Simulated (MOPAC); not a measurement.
# C6H10O (cyclohexanone) at PM6-ORG

What is the adiabatic ionisation energy of C6H10O (cyclohexanone) at PM6-ORG? 

The calculation is run with MOPAC 23.2.5.

4 further runs of the same task are left out: 4 set aside as unsound or not needed.

**What was measured.**

CRC Handbook of Chemistry and Physics quotes, for the gas at 298.15 K: heat of formation -54 kcal/mol.

The results are compared with them further down.

## Step 1: The system as given

C6H10O has 17 atoms, charge 0, and is taken as a singlet. As SMILES, `O=C1CCCCC1`. All atoms were displaced at random from a relaxed shape. The run starts from this shape.

Some bond lengths: O1–C2 1.220 Å, C2–C3 1.497 Å, C3–C4 1.549 Å, C4–C5 1.510 Å, C5–C6 1.545 Å, C2–C7 1.528 Å, C6–C7 1.512 Å, C3–H8 1.070 Å, C3–H9 1.088 Å, C4–H10 1.070 Å, C4–H11 1.096 Å, C5–H12 1.092 Å, C5–H13 1.084 Å, C6–H14 1.098 Å, C6–H15 1.100 Å, C7–H16 1.115 Å. Some angles: O1–C2–C3 123.5°, O1–C2–C7 122.7°, C3–C2–C7 113.8°, C2–C3–C4 110.9°, C3–C4–C5 110.5°, C4–C5–C6 109.7°, C5–C6–C7 111.1°, C2–C7–C6 110.4°, C2–C3–H8 109.7°, C2–C3–H9 108.5°.

## Step 2: A structure relaxation at PM6-ORG

Input file mol.mop:

```
PM6-ORG CYCLES=300 MULLIK DISP GRADIENTS GNORM=0.05 EF AUX(PRECISION=9) THREADS=1
job C6H10O

O     -0.734339    -2.026915     1.627928
C     -0.269322    -1.019473     1.121880
C      1.078797    -0.968278     0.472563
C      0.975129    -0.424229    -0.973582
C      0.296550     0.924952    -0.984496
C     -1.110441     0.805791    -0.358148
C     -1.032127     0.303238     1.065657
H      1.515218    -1.945572     0.471181
H      1.709447    -0.287332     1.041152
H      1.951914    -0.349554    -1.402950
H      0.382014    -1.144389    -1.549009
H      0.198772     1.294924    -2.006861
H      0.859570     1.650175    -0.407840
H     -1.600189     1.788000    -0.355776
H     -1.736284     0.127960    -0.956350
H     -2.041101     0.169623     1.521569
H     -0.488482     1.019080     1.717263
```

Launch:

```bash
mopac mol.mop
```

mol.out:

```text
MOPAC v23.2.5
PM6-ORG CALCULATION RESULTS
[...]
 *  GNORM      - EXIT WHEN GRADIENT NORM DROPS BELOW 0.050
[...]
           Empirical Formula: C6 H10 O  =    17 atoms
      MOLECULAR POINT GROUP   :   Cs
[...]
 CYCLE:     1 TIME:   0.004 TIME LEFT:  2.00D  GRAD.:    80.025 HEAT: -55.81785
[...]
 CYCLE:    53 TIME:   0.004 TIME LEFT:  2.00D  GRAD.:     0.047 HEAT: -59.04151
[...]
     SCF FIELD WAS ACHIEVED
[...]
                              SUM =        -59.04151 KCAL/MOL = FINAL HEAT OF FORMATION
          TOTAL ENERGY            =      -1163.31477 EV
          ELECTRONIC ENERGY       =      -5318.14957 EV
          CORE-CORE REPULSION     =       4154.83480 EV
          COSMO AREA              =        138.32 SQUARE ANGSTROMS
          COSMO VOLUME            =        132.85 CUBIC ANGSTROMS
          GRADIENT NORM           =          0.04657          =       0.01130 PER ATOM
          IONIZATION POTENTIAL    =         10.374942 EV
          HOMO LUMO ENERGIES (EV) =        -10.375  0.989
          NO. OF FILLED LEVELS    =         20
          MOLECULAR WEIGHT        =         98.1444         POINT GROUP:  Cs
[...]
              NET ATOMIC CHARGES AND DIPOLE CONTRIBUTIONS
  ATOM NO.   TYPE          CHARGE      No. of ELECS.   s-Pop       p-Pop
    1          O          -0.544248        6.5442     1.91817     4.62607
    2          C           0.588473        3.4115     1.06026     2.35127
    3          C          -0.223472        4.2235     1.02335     3.20012
    4          C          -0.070585        4.0706     0.99798     3.07261
    5          C          -0.101644        4.1016     1.00259     3.09905
    6          C          -0.070601        4.0706     0.99797     3.07263
    7          C          -0.223475        4.2235     1.02335     3.20012
    8          H           0.084855        0.9151     0.91515
    9          H           0.078123        0.9219     0.92188
   10          H           0.052138        0.9479     0.94786
   11          H           0.055213        0.9448     0.94479
   12          H           0.052154        0.9478     0.94785
[...]
 DIPOLE           X         Y         Z       TOTAL
 POINT-CHG.     1.175     2.860    -1.862     3.610
 HYBRID         0.023    -0.046     0.172     0.179
 SUM            1.198     2.814    -1.690     3.494
[...]
 * JOB ENDED NORMALLY *
[...]
```

Run time: 0.14 s. Hardware: 1 thread of Intel Xeon 6975P-C (Granite Rapids), shared host.

The path in brief:

```tsv
step	energy from the first frame kept (eV)	largest force (eV/Å)
0	0.0000	1.5236
3	-0.0974	0.7770
6	-0.1229	0.3971
9	-0.1308	0.2971
12	-0.1335	0.1676
15	-0.1353	0.0628
18	-0.1372	0.1069
21	-0.1386	0.0482
24	-0.1392	0.0214
27	-0.1394	0.0218
30	-0.1395	0.0086
33	-0.1396	0.0074
36	-0.1396	0.0151
39	-0.1398	0.0068
42	-0.1398	0.0036
45	-0.1398	0.0018
48	-0.1398	0.0019
51	-0.1398	0.0017
52	-0.1398	0.0007
```

After the run. Some bond lengths: O1–C2 1.205 Å, C2–C3 1.517 Å, C3–C4 1.533 Å, C4–C5 1.535 Å, C5–C6 1.535 Å, C2–C7 1.517 Å, C6–C7 1.533 Å, C3–H8 1.104 Å, C3–H9 1.104 Å, C4–H10 1.102 Å, C4–H11 1.103 Å, C5–H12 1.101 Å, C5–H13 1.103 Å, C6–H14 1.102 Å, C6–H15 1.103 Å, C7–H16 1.104 Å. Some angles: O1–C2–C3 122.4°, O1–C2–C7 122.3°, C3–C2–C7 115.3°, C2–C3–C4 111.3°, C3–C4–C5 111.4°, C4–C5–C6 110.8°, C5–C6–C7 111.4°, C2–C7–C6 111.3°, C2–C3–H8 110.9°, C2–C3–H9 108.7°.

## Step 3: The doublet cation: a geometry optimisation at PM6-ORG

Input file c6h10o.mop:

```
pm6-org cycles=300 disp charge=1 gnorm=0.05 uhf doublet aux(precision=9) threads=1
C6H10O charge 1

O     -0.702702 +1    -1.998512 +1     1.689860 +1
C     -0.280469 +1    -1.021267 +1     1.125504 +1
C      1.078371 +1    -0.996345 +1     0.450916 +1
C      0.984859 +1    -0.428149 +1    -0.970188 +1
C      0.279154 +1     0.934522 +1    -0.983292 +1
C     -1.119961 +1     0.829296 +1    -0.361682 +1
C     -1.055456 +1     0.281931 +1     1.069143 +1
H      1.521714 +1    -2.006891 +1     0.420073 +1
H      1.768938 +1    -0.396338 +1     1.068866 +1
H      1.997536 +1    -0.330067 +1    -1.392759 +1
H      0.458450 +1    -1.138807 +1    -1.629936 +1
H      0.199037 +1     1.301258 +1    -2.018781 +1
H      0.882940 +1     1.686519 +1    -0.448438 +1
H     -1.602633 +1     1.819556 +1    -0.353660 +1
H     -1.769487 +1     0.190744 +1    -0.984416 +1
H     -2.077550 +1     0.150647 +1     1.464946 +1
H     -0.574305 +1     1.009125 +1     1.746241 +1
```

Launch:

```bash
mopac c6h10o.mop
```

c6h10o.out:

```text
MOPAC v23.2.5
PM6-ORG CALCULATION RESULTS
[...]
 *  GNORM      - EXIT WHEN GRADIENT NORM DROPS BELOW 0.050
[...]
           Empirical Formula: C6 H10 O  =    17 atoms
      MOLECULAR POINT GROUP   :   Cs
[...]
 CYCLE:     1 TIME:   0.008 TIME LEFT:  2.00D  GRAD.:    35.148 HEAT:  165.0800
[...]
 CYCLE:    55 TIME:   0.000 TIME LEFT:  2.00D  GRAD.:     0.048 HEAT:  164.1215
[...]
     SCF FIELD WAS ACHIEVED
[...]
                              SUM =        164.12149 KCAL/MOL = FINAL HEAT OF FORMATION
          TOTAL ENERGY            =      -1153.63452 EV
          ELECTRONIC ENERGY       =      -5303.48183 EV
          CORE-CORE REPULSION     =       4149.84731 EV
          COSMO AREA              =        138.84 SQUARE ANGSTROMS
          COSMO VOLUME            =        133.46 CUBIC ANGSTROMS
          GRADIENT NORM           =          0.04758          =       0.01154 PER ATOM
          IONIZATION POTENTIAL    =         16.857133 EV
          ALPHA SOMO LUMO (EV)    =        -16.879 -6.364
          BETA  SOMO LUMO (EV)    =        -16.857 -8.924
          NO. OF ALPHA ELECTRONS  =         20
          NO. OF BETA  ELECTRONS  =         19
          MOLECULAR WEIGHT        =         98.1444         POINT GROUP:  Cs
[...]
              NET ATOMIC CHARGES AND DIPOLE CONTRIBUTIONS
  ATOM NO.   TYPE          CHARGE      No. of ELECS.   s-Pop       p-Pop
    1          O           0.010184        5.9898     1.91528     4.07454
    2          C           0.417891        3.5821     1.15387     2.42824
    3          C          -0.094077        4.0941     1.03751     3.05657
    4          C          -0.090761        4.0908     1.00491     3.08585
    5          C          -0.099911        4.0999     1.00230     3.09761
    6          C          -0.090717        4.0907     1.00491     3.08581
    7          C          -0.094119        4.0941     1.03752     3.05660
    8          H           0.115373        0.8846     0.88463
    9          H           0.124030        0.8760     0.87597
   10          H           0.108623        0.8914     0.89138
   11          H           0.084975        0.9150     0.91502
   12          H           0.097216        0.9028     0.90278
[...]
 DIPOLE           X         Y         Z       TOTAL
 POINT-CHG.     0.438     0.253     0.990     1.112
 HYBRID        -0.234    -0.750     0.742     1.081
 SUM            0.204    -0.497     1.732     1.813
[...]
                    (S**2)  =    0.772631
[...]
 * JOB ENDED NORMALLY *
[...]
```

It took 0.18 s on 1 thread of Intel Xeon 6975P-C (Granite Rapids), shared host.

Steps, from the record of the run:

```tsv
step	energy from the first frame kept (eV)	largest force (eV/Å)
0	0.0000	0.6956
3	-0.0345	0.2815
6	-0.0392	0.1079
9	-0.0400	0.0685
12	-0.0401	0.0601
15	-0.0403	0.0401
18	-0.0405	0.0380
21	-0.0407	0.0338
24	-0.0410	0.0228
27	-0.0412	0.0261
30	-0.0414	0.0111
33	-0.0412	0.0629
36	-0.0415	0.0089
39	-0.0415	0.0042
42	-0.0415	0.0039
45	-0.0416	0.0025
48	-0.0416	0.0017
51	-0.0416	0.0014
54	-0.0416	0.0012
```

After the run. Some bond lengths: O1–C2 1.206 Å, C2–C3 1.538 Å, C3–C4 1.531 Å, C4–C5 1.531 Å, C5–C6 1.531 Å, C2–C7 1.538 Å, C6–C7 1.531 Å, C3–H8 1.110 Å, C3–H9 1.113 Å, C4–H10 1.109 Å, C4–H11 1.105 Å, C5–H12 1.106 Å, C5–H13 1.104 Å, C6–H14 1.109 Å, C6–H15 1.105 Å, C7–H16 1.110 Å. Some angles: O1–C2–C3 121.8°, O1–C2–C7 121.7°, C3–C2–C7 116.5°, C2–C3–C4 108.8°, C3–C4–C5 112.1°, C4–C5–C6 110.9°, C5–C6–C7 112.1°, C2–C7–C6 108.9°, C2–C3–H8 111.0°, C2–C3–H9 106.3°.

## Step 4: What came out

Level: PM6-ORG.

| quantity | value |
| --- | --- |
| run 1, PM6-ORG: total energy at the end | -42.75103 Eh |
| run 1, PM6-ORG: dipole moment | 3.49 D |
| run 1, PM6-ORG: HOMO energy | -10.38 eV |
| run 1, PM6-ORG: LUMO energy | 0.99 eV |
| run 1, PM6-ORG: HOMO–LUMO gap | 11.36 eV |
| run 1, PM6-ORG: dispersion energy | -130.09 kJ/mol |
| run 1, PM6-ORG: heat of formation | -59.0 kcal/mol |
| doublet cation: total energy at the end | -42.39529 Eh |
| doublet cation: HOMO energy (over α and β) | -16.86 eV |
| doublet cation: LUMO energy (over α and β) | -8.92 eV |
| doublet cation: dispersion energy | -128.06 kJ/mol |
| doublet cation: heat of formation | 164.1 kcal/mol |
| doublet cation: ⟨S²⟩ | 0.773 |
| adiabatic ionisation energy (to the doublet cation, no zero-point term) | 9.677 eV |

The adiabatic ionisation energy (to the doublet cation, no zero-point term) is 9.68 eV (223 kcal/mol). The optimisation (run 1, PM6-ORG) took 52 steps and changed the energy by -0.140 eV. The measured heat of formation at 298 K is -54.0 kcal/mol (CRC Handbook of Chemistry and Physics); the method is off by -5.0 kcal/mol. The optimisation (doublet cation) took 54 steps and changed the energy by -0.042 eV.
